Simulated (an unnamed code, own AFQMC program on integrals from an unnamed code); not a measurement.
**GeNH3 (singlet): AFQMC on the coupled-cluster ladder, cc-pVDZ**

Aim: compute GeNH3 (singlet) with auxiliary-field quantum Monte Carlo on the same integrals as coupled cluster, and set the energies side by side.

Computed with the unnamed code, Gaussian basis, and an in-house AFQMC program on its integrals; all values are calculated. Level: cc-pVDZ, frozen cores.

To be run: CCSD(T) on RHF; PBE (unrestricted); CCSDT(Q) on RHF; CCSD(T) on RHF; CCSD(T) on RHF; r2SCAN (unrestricted); PBE0 (unrestricted); PBE (unrestricted); B3LYP (unrestricted); r2SCAN (unrestricted); PBE0 (unrestricted); B3LYP (unrestricted); wB97M-V (unrestricted); B2PLYP (unrestricted); wB97M-V (unrestricted); B2PLYP (unrestricted); Phaseless AFQMC, CISD trial on RHF; Phaseless AFQMC, single-determinant trial on RHF; Free-projection AFQMC, CISD trial on RHF; Phaseless AFQMC, CID trial on RHF; UHF; CCSD(T) on UHF; CCSDT(Q) on UHF; Phaseless AFQMC, CISD trial on UHF.

5 further runs of the same task are left out: 5 that didn't finish.

### Step 1. What is computed

The geometry is a PBE0/def2-TZVP stationary point (not a proven minimum) of the parent state, kept for this charge and spin. No spin-orbit coupling is included. The filled d shell of Ge may be among the frozen orbitals whatever the setting's name suggests; the logs give the count.

5 atoms, charge 0, spin multiplicity 1.

Atoms are counted from 1 here; the program's logs count them from 0.

Bond lengths: Ge1–N2 1.894 Å, Ge1–H3 1.537 Å, Ge1–H4 1.537 Å, Ge1–H5 1.537 Å. Angles: N2–Ge1–H3 108.2°, N2–Ge1–H4 108.2°, N2–Ge1–H5 108.2°, H3–Ge1–H4 110.7°, H3–Ge1–H5 110.7°, H4–Ge1–H5 110.7°.

### Step 2. CCSD(T) on RHF

The input, in.yaml:

```yaml
crystal:
  periodic: [false, false, false]
  atoms:
    - {symbol: Ge, position_ang: [-0.279676, -0.002127, 0.000875]}
    - {symbol: N, position_ang: [1.614684, 0.012278, -0.005052]}
    - {symbol: H, position_ang: [-0.771963, 1.453501, 0.003931]}
    - {symbol: H, position_ang: [-0.751362, -0.736741, 1.265415]}
    - {symbol: H, position_ang: [-0.759290, -0.734117, -1.262204]}
basis:
  gaussian: {orbitals: cc-pVDZ}
magnetization: {spin_polarized: false}
correlation: {method: ccsd_t, electrons: outside_noble_gas, hamiltonian_folder: ham}
```

The run is started by

```bash
dft run in.yaml --threads 1 --pin off --events-out ev --progress --plain --max-ram 16896MiB --backend cuda --devices 0, --max-vram 18GiB
```

What it wrote, cut to the lines that bear on the results:

```text
Functional definition: HF
  name "HF"
  cite "Fock, Z. Phys. 61, 126 (1930) doi:10.1007/BF01340294"
  parent pbe
[...]
591 factors; integrals over basis functions are off by at most 8.8e-4 eV
[...]
mean field -57997.16848528 eV, -2131.3566299413 hartree, gradient 3.0e-10 eV, S^2 0.000000; 8 other end points of the search recorded, 0 dependent functions left out; unrestricted orbitals would lower it
[...]
unrestricted determinant -57999.09475585 eV, -2131.4274190791 hartree, S^2 1.0082
15 core orbitals not correlated: weight in the atoms' cores, before any rotation towards them, 0.998 or more for the frozen orbitals, at most 0.001 for the correlated occupied ones
reference -57997.16848528 eV, -2131.3566299413 hartree; 6, 6 occupied and 35, 35 virtual orbitals, 591 factors
second order -5.81766941 eV of doubles, -0.00000000 eV of singles
cycle   1  -6.67440890 eV  change   -8.6e-1 eV  update   7.9e-2
[...]
cycle  16  -7.18364525 eV  change    2.5e-6 eV  update   1.3e-5
perturbative correction -0.24616717 eV, -0.0090464766 hartree
Total energy: -58004.59829770 eV, -2131.6296705115 hartree
```

Wall time 18 s (1 × NVIDIA H100 80GB HBM3 with 1 thread of AMD EPYC 7R13 (Zen 3), shared host); peak host memory 1.5 GiB.

From the report: correlation -7.4298 eV; T1 0.018; largest double amplitude 0.21.

This run also writes the integrals to the folder ham.

### Step 3. PBE (unrestricted)

in.yaml, as its differences from that of step 2:

```diff
@@ -10,3 +10,4 @@
   gaussian: {orbitals: cc-pVDZ}
-magnetization: {spin_polarized: false}
-correlation: {method: ccsd_t, electrons: outside_noble_gas, hamiltonian_folder: ham}
+magnetization: {spin_polarized: true, initial_magnetization: 0}
+hamiltonian: {xc: {name: PBE}}
+output: {orbitals: {seedname: orbitals}}
```

The run is started by

```bash
dft run in.yaml --threads 1 --pin off --events-out ev --progress --plain --max-ram 5632MiB --backend cpu
```

What it wrote, cut to the lines that bear on the results:

```text
Functional definition: PBE
  name "PBE"
  cite "Perdew, Burke & Ernzerhof, Phys. Rev. Lett. 77, 3865 (1996) doi:10.1103/PhysRevLett.77.3865"
  parent pbe
[...]
747 factors; their error is unknown
[...]
mean field -58041.44574759 eV, -2132.9837893190 hartree, gradient 4.0e-6 eV, S^2 1.002754; 9 other end points of the search recorded, 0 dependent functions left out
reference -58041.44577650 eV, -2132.9837903813 hartree; 21, 21 occupied and 35, 35 virtual orbitals, 747 factors
Total energy: -58041.44577650 eV, -2132.9837903813 hartree
```

It took 19 s on 1 thread of AMD EPYC 7R13 (Zen 3), shared host; peak memory 1.5 GiB.

From the report: ⟨S²⟩ of the determinant 1.003 (pure singlet: 0.00). The determinant is far from a pure spin state, so its energy mixes those of several spin states (harmless only where they are near-degenerate, as at dissociation).

### Step 4. CCSDT(Q) on RHF

in.yaml, as its differences from that of step 3:

```diff
@@ -10,4 +10,3 @@
   gaussian: {orbitals: cc-pVDZ}
-magnetization: {spin_polarized: true, initial_magnetization: 0}
-hamiltonian: {xc: {name: PBE}}
-output: {orbitals: {seedname: orbitals}}
+magnetization: {spin_polarized: false}
+correlation: {method: ccsdt_q, electrons: outside_noble_gas}
```

The run is started by

```bash
dft run in.yaml --threads 1 --pin off --events-out ev --progress --plain --max-ram 16896MiB --backend cuda --devices 0, --max-vram 18GiB
```

What it wrote, cut to the lines that bear on the results:

```text
Functional definition: HF
  name "HF"
  cite "Fock, Z. Phys. 61, 126 (1930) doi:10.1007/BF01340294"
  parent pbe
[...]
1102 factors; integrals over basis functions are off by at most 1.6e-7 eV
[...]
mean field -57997.16868370 eV, -2131.3566372332 hartree, gradient 2.6e-10 eV, S^2 0.000000; 11 other end points of the search recorded, 0 dependent functions left out; unrestricted orbitals would lower it
unrestricted determinant -57999.09495428 eV, -2131.4274263713 hartree, S^2 1.0082
[...]
reference -57997.16868370 eV, -2131.3566372332 hartree; 6, 6 occupied and 35, 35 virtual orbitals, 1102 factors
second order -5.81770791 eV of doubles, -0.00000000 eV of singles
cycle   1  -6.67441674 eV  change   -8.6e-1 eV  update   8.6e-2
[...]
cycle  40  -7.67389543 eV  change    4.4e-7 eV  update   1.6e-7
perturbative correction -0.06071680 eV, -0.0022313012 hartree
WARN: these amplitudes may be one of several solutions (largest doubles amplitude 0.76, level shift 0.00 eV)
Total energy: -58004.90329593 eV, -2131.6408789897 hartree
```

It took 13 s on 1 × NVIDIA H100 80GB HBM3 with 1 thread of AMD EPYC 7R13 (Zen 3), shared host; peak host memory 1.5 GiB.

From the report: correlation -7.7346 eV; T1 0.018; largest double amplitude 0.76. The report flags that the cluster equations may have other roots.

### Step 5. CCSD(T) on RHF

in.yaml, as its differences from that of step 4:

```diff
@@ -9,4 +9,4 @@
 basis:
-  gaussian: {orbitals: cc-pVDZ}
+  gaussian: {orbitals: def2-TZVPP}
 magnetization: {spin_polarized: false}
-correlation: {method: ccsdt_q, electrons: outside_noble_gas}
+correlation: {method: ccsd_t, electrons: outside_noble_gas}
```

Launched as before.

What it wrote, cut to the lines that bear on the results:

```text
Functional definition: HF
  name "HF"
  cite "Fock, Z. Phys. 61, 126 (1930) doi:10.1007/BF01340294"
  parent pbe
[...]
738 factors; integrals over basis functions are off by at most 1.1e-3 eV
[...]
mean field -57998.64960138 eV, -2131.4110599542 hartree, gradient 2.6e-6 eV, S^2 0.000000; 5 other end points of the search recorded, 0 dependent functions left out; unrestricted orbitals would lower it
[...]
reference -57998.64960138 eV, -2131.4110599542 hartree; 6, 6 occupied and 100, 100 virtual orbitals, 738 factors
second order -7.39555984 eV of doubles, -0.00000000 eV of singles
cycle   1  -8.18953072 eV  change   -7.9e-1 eV  update   7.9e-2
[...]
cycle  16  -8.67979851 eV  change    4.3e-6 eV  update   5.4e-6
perturbative correction -0.35321042 eV, -0.0129802434 hartree
Total energy: -58007.68261031 eV, -2131.7430169095 hartree
```

Wall time 9 s (1 × NVIDIA H100 80GB HBM3 with 1 thread of AMD EPYC 7R13 (Zen 3), shared host); peak host memory 1.5 GiB.

From the report: correlation -9.0330 eV; T1 0.018; largest double amplitude 0.17.

### Step 6. CCSD(T) on RHF

in.yaml, as its differences from that of step 5:

```diff
@@ -9,3 +9,3 @@
 basis:
-  gaussian: {orbitals: def2-TZVPP}
+  gaussian: {orbitals: "def2-QZVPP.json"}
 magnetization: {spin_polarized: false}
```

Launched as before.

What it wrote, cut to the lines that bear on the results:

```text
Functional definition: HF
  name "HF"
  cite "Fock, Z. Phys. 61, 126 (1930) doi:10.1007/BF01340294"
  parent pbe
[...]
1485 factors; integrals over basis functions are off by at most 9.5e-4 eV
[...]
mean field -57999.87842508 eV, -2131.4562183921 hartree, gradient 1.7e-6 eV, S^2 0.000000; 9 other end points of the search recorded, 0 dependent functions left out; unrestricted orbitals would lower it
[...]
15 core orbitals not correlated: weight in the atoms' cores, before any rotation towards them, 0.998 or more for the frozen orbitals, at most 0.001 for the correlated occupied ones
reference -57999.87842508 eV, -2131.4562183921 hartree; 6, 6 occupied and 215, 215 virtual orbitals, 1485 factors
second order -7.96778617 eV of doubles, -0.00000000 eV of singles
cycle   1  -9.14037229 eV  change   -1.2e-6 eV  update   5.6e-6
perturbative correction -0.38807775 eV, -0.0142615942 hartree
Total energy: -58009.40687512 eV, -2131.8063824725 hartree
```

Run time: 26 s. Hardware: 1 × NVIDIA H100 80GB HBM3 with 1 thread of AMD EPYC 7R13 (Zen 3), shared host; peak host memory 1.5 GiB.

From the report: correlation -9.5285 eV; T1 0.019; largest double amplitude 0.15.

### Step 7. r2SCAN (unrestricted)

in.yaml, as its differences from that of step 6:

```diff
@@ -9,4 +9,4 @@
 basis:
-  gaussian: {orbitals: "def2-QZVPP.json"}
-magnetization: {spin_polarized: false}
-correlation: {method: ccsd_t, electrons: outside_noble_gas}
+  gaussian: {orbitals: cc-pVDZ}
+magnetization: {spin_polarized: true, initial_magnetization: 0}
+hamiltonian: {xc: {name: r2SCAN}}
```

The run is started by

```bash
dft run in.yaml --threads 1 --pin off --events-out ev --progress --plain --max-ram 5632MiB --backend cpu
```

What it wrote, cut to the lines that bear on the results:

```text
Functional definition: r2SCAN
  name "r2SCAN"
  cite "Furness, Kaplan, Ning, Perdew & Sun, J. Phys. Chem. Lett. 11, 8208 (2020) doi:10.1021/acs.jpclett.0c02405"
  cite "Furness, Kaplan, Ning, Perdew & Sun, J. Phys. Chem. Lett. 11, 9248 (2020) doi:10.1021/acs.jpclett.0c03077"
  parent r2scan
[...]
747 factors; their error is unknown
[...]
mean field -58051.03984357 eV, -2133.3363658431 hartree, gradient 4.2e-6 eV, S^2 1.005449; 10 other end points of the search recorded, 0 dependent functions left out
reference -58051.03985270 eV, -2133.3363661788 hartree; 21, 21 occupied and 35, 35 virtual orbitals, 747 factors
Total energy: -58051.03985270 eV, -2133.3363661788 hartree
```

Wall time 47 s (1 thread of AMD EPYC 7R13 (Zen 3), shared host); peak memory 1.5 GiB.

From the report: ⟨S²⟩ of the determinant 1.005 (pure singlet: 0.00). The determinant is far from a pure spin state, so its energy mixes those of several spin states (harmless only where they are near-degenerate, as at dissociation).

### Step 8. PBE0 (unrestricted)

in.yaml, as its differences from that of step 7:

```diff
@@ -11,2 +11,3 @@
 magnetization: {spin_polarized: true, initial_magnetization: 0}
-hamiltonian: {xc: {name: r2SCAN}}
+hamiltonian: {xc: {name: PBE0}}
+output: {orbitals: {seedname: orbitals}}
```

The command is unchanged.

What it wrote, cut to the lines that bear on the results:

```text
Functional definition: PBE0
  name "PBE0"
  cite "Adamo & Barone, J. Chem. Phys. 110, 6158 (1999) doi:10.1063/1.478522"
  cite "Perdew, Burke & Ernzerhof, Phys. Rev. Lett. 77, 3865 (1996) doi:10.1103/PhysRevLett.77.3865"
  parent pbe
[...]
591 factors; integrals over basis functions are off by at most 8.8e-4 eV
[...]
mean field -58043.16962901 eV, -2133.0471407925 hartree, gradient 9.0e-8 eV, S^2 1.003984; 8 other end points of the search recorded, 0 dependent functions left out
reference -58043.16965083 eV, -2133.0471415944 hartree; 21, 21 occupied and 35, 35 virtual orbitals, 591 factors
Total energy: -58043.16965083 eV, -2133.0471415944 hartree
```

Wall time 27 s (1 thread of AMD EPYC 7R13 (Zen 3), shared host); peak memory 1.5 GiB.

From the report: ⟨S²⟩ of the determinant 1.004 (pure singlet: 0.00). The determinant is far from a pure spin state, so its energy mixes those of several spin states (harmless only where they are near-degenerate, as at dissociation).

### Step 9. PBE (unrestricted)

in.yaml, as its differences from that of step 8:

```diff
@@ -9,5 +9,5 @@
 basis:
-  gaussian: {orbitals: cc-pVDZ}
+  gaussian: {orbitals: def2-TZVP}
 magnetization: {spin_polarized: true, initial_magnetization: 0}
-hamiltonian: {xc: {name: PBE0}}
+hamiltonian: {xc: {name: PBE}}
 output: {orbitals: {seedname: orbitals}}
```

Same command.

What it wrote, cut to the lines that bear on the results:

```text
Functional definition: PBE
  name "PBE"
  cite "Perdew, Burke & Ernzerhof, Phys. Rev. Lett. 77, 3865 (1996) doi:10.1103/PhysRevLett.77.3865"
  parent pbe
[...]
645 factors; their error is unknown
[...]
mean field -58042.97203155 eV, -2133.0398792199 hartree, gradient 3.6e-7 eV, S^2 1.003730; 5 other end points of the search recorded, 0 dependent functions left out
reference -58042.97206323 eV, -2133.0398803842 hartree; 21, 21 occupied and 76, 76 virtual orbitals, 645 factors
Total energy: -58042.97206323 eV, -2133.0398803842 hartree
```

Wall time 41 s (1 thread of AMD EPYC 7R13 (Zen 3), shared host); peak memory 1.5 GiB.

From the report: ⟨S²⟩ of the determinant 1.004 (pure singlet: 0.00). The determinant is far from a pure spin state, so its energy mixes those of several spin states (harmless only where they are near-degenerate, as at dissociation).

### Step 10. B3LYP (unrestricted)

in.yaml, as its differences from that of step 9:

```diff
@@ -9,5 +9,4 @@
 basis:
-  gaussian: {orbitals: def2-TZVP}
+  gaussian: {orbitals: cc-pVDZ}
 magnetization: {spin_polarized: true, initial_magnetization: 0}
-hamiltonian: {xc: {name: PBE}}
-output: {orbitals: {seedname: orbitals}}
+hamiltonian: {xc: {name: B3LYP}}
```

Launched as before.

What it wrote, cut to the lines that bear on the results:

```text
Functional definition: B3LYP
  name "B3LYP"
  cite "Stephens, Devlin, Chabalowski & Frisch, J. Phys. Chem. 98, 11623 (1994) doi:10.1021/j100096a001"
  cite "Becke, Phys. Rev. A 38, 3098 (1988) doi:10.1103/PhysRevA.38.3098"
  cite "Lee, Yang & Parr, Phys. Rev. B 37, 785 (1988) doi:10.1103/PhysRevB.37.785"
  cite "Vosko, Wilk & Nusair, Can. J. Phys. 58, 1200 (1980) doi:10.1139/p80-159"
[...]
591 factors; integrals over basis functions are off by at most 8.8e-4 eV
[...]
mean field -58053.43131720 eV, -2133.4242508781 hartree, gradient 3.1e-7 eV, S^2 1.003337; 6 other end points of the search recorded, 0 dependent functions left out
reference -58053.43152240 eV, -2133.4242584189 hartree; 21, 21 occupied and 35, 35 virtual orbitals, 591 factors
Total energy: -58053.43152240 eV, -2133.4242584189 hartree
```

Wall time 21 s (1 thread of AMD EPYC 7R13 (Zen 3), shared host); peak memory 1.5 GiB.

From the report: ⟨S²⟩ of the determinant 1.003 (pure singlet: 0.00). The determinant is far from a pure spin state, so its energy mixes those of several spin states (harmless only where they are near-degenerate, as at dissociation).

### Step 11. r2SCAN (unrestricted)

in.yaml, as its differences from that of step 10:

```diff
@@ -9,4 +9,4 @@
 basis:
-  gaussian: {orbitals: cc-pVDZ}
+  gaussian: {orbitals: def2-TZVP}
 magnetization: {spin_polarized: true, initial_magnetization: 0}
-hamiltonian: {xc: {name: B3LYP}}
+hamiltonian: {xc: {name: r2SCAN}}
```

Launched as before.

What it wrote, cut to the lines that bear on the results:

```text
Functional definition: r2SCAN
  name "r2SCAN"
  cite "Furness, Kaplan, Ning, Perdew & Sun, J. Phys. Chem. Lett. 11, 8208 (2020) doi:10.1021/acs.jpclett.0c02405"
  cite "Furness, Kaplan, Ning, Perdew & Sun, J. Phys. Chem. Lett. 11, 9248 (2020) doi:10.1021/acs.jpclett.0c03077"
  parent r2scan
[...]
645 factors; their error is unknown
[...]
mean field -58052.58281352 eV, -2133.3930689430 hartree, gradient 1.7e-6 eV, S^2 1.007625; 9 other end points of the search recorded, 0 dependent functions left out
reference -58052.58282391 eV, -2133.3930693247 hartree; 21, 21 occupied and 76, 76 virtual orbitals, 645 factors
Total energy: -58052.58282391 eV, -2133.3930693247 hartree
```

Wall time 43 s (1 thread of AMD EPYC 7R13 (Zen 3), shared host); peak memory 1.5 GiB.

From the report: ⟨S²⟩ of the determinant 1.008 (pure singlet: 0.00). The determinant is far from a pure spin state, so its energy mixes those of several spin states (harmless only where they are near-degenerate, as at dissociation).

### Step 12. PBE0 (unrestricted)

in.yaml, as its differences from that of step 11:

```diff
@@ -11,2 +11,3 @@
 magnetization: {spin_polarized: true, initial_magnetization: 0}
-hamiltonian: {xc: {name: r2SCAN}}
+hamiltonian: {xc: {name: PBE0}}
+output: {orbitals: {seedname: orbitals}}
```

Same command.

What it wrote, cut to the lines that bear on the results:

```text
Functional definition: PBE0
  name "PBE0"
  cite "Adamo & Barone, J. Chem. Phys. 110, 6158 (1999) doi:10.1063/1.478522"
  cite "Perdew, Burke & Ernzerhof, Phys. Rev. Lett. 77, 3865 (1996) doi:10.1103/PhysRevLett.77.3865"
  parent pbe
[...]
688 factors; their error is unknown
[...]
mean field -58044.60531763 eV, -2133.0999013763 hartree, gradient 2.4e-6 eV, S^2 1.005412; 7 other end points of the search recorded, 0 dependent functions left out
reference -58044.60534166 eV, -2133.0999022593 hartree; 21, 21 occupied and 76, 76 virtual orbitals, 688 factors
Total energy: -58044.60534166 eV, -2133.0999022593 hartree
```

Run time: 36 s. Hardware: 1 thread of AMD EPYC 7R13 (Zen 3), shared host; peak memory 1.5 GiB.

From the report: ⟨S²⟩ of the determinant 1.005 (pure singlet: 0.00). The determinant is far from a pure spin state, so its energy mixes those of several spin states (harmless only where they are near-degenerate, as at dissociation).

[end of part 1 of 3]
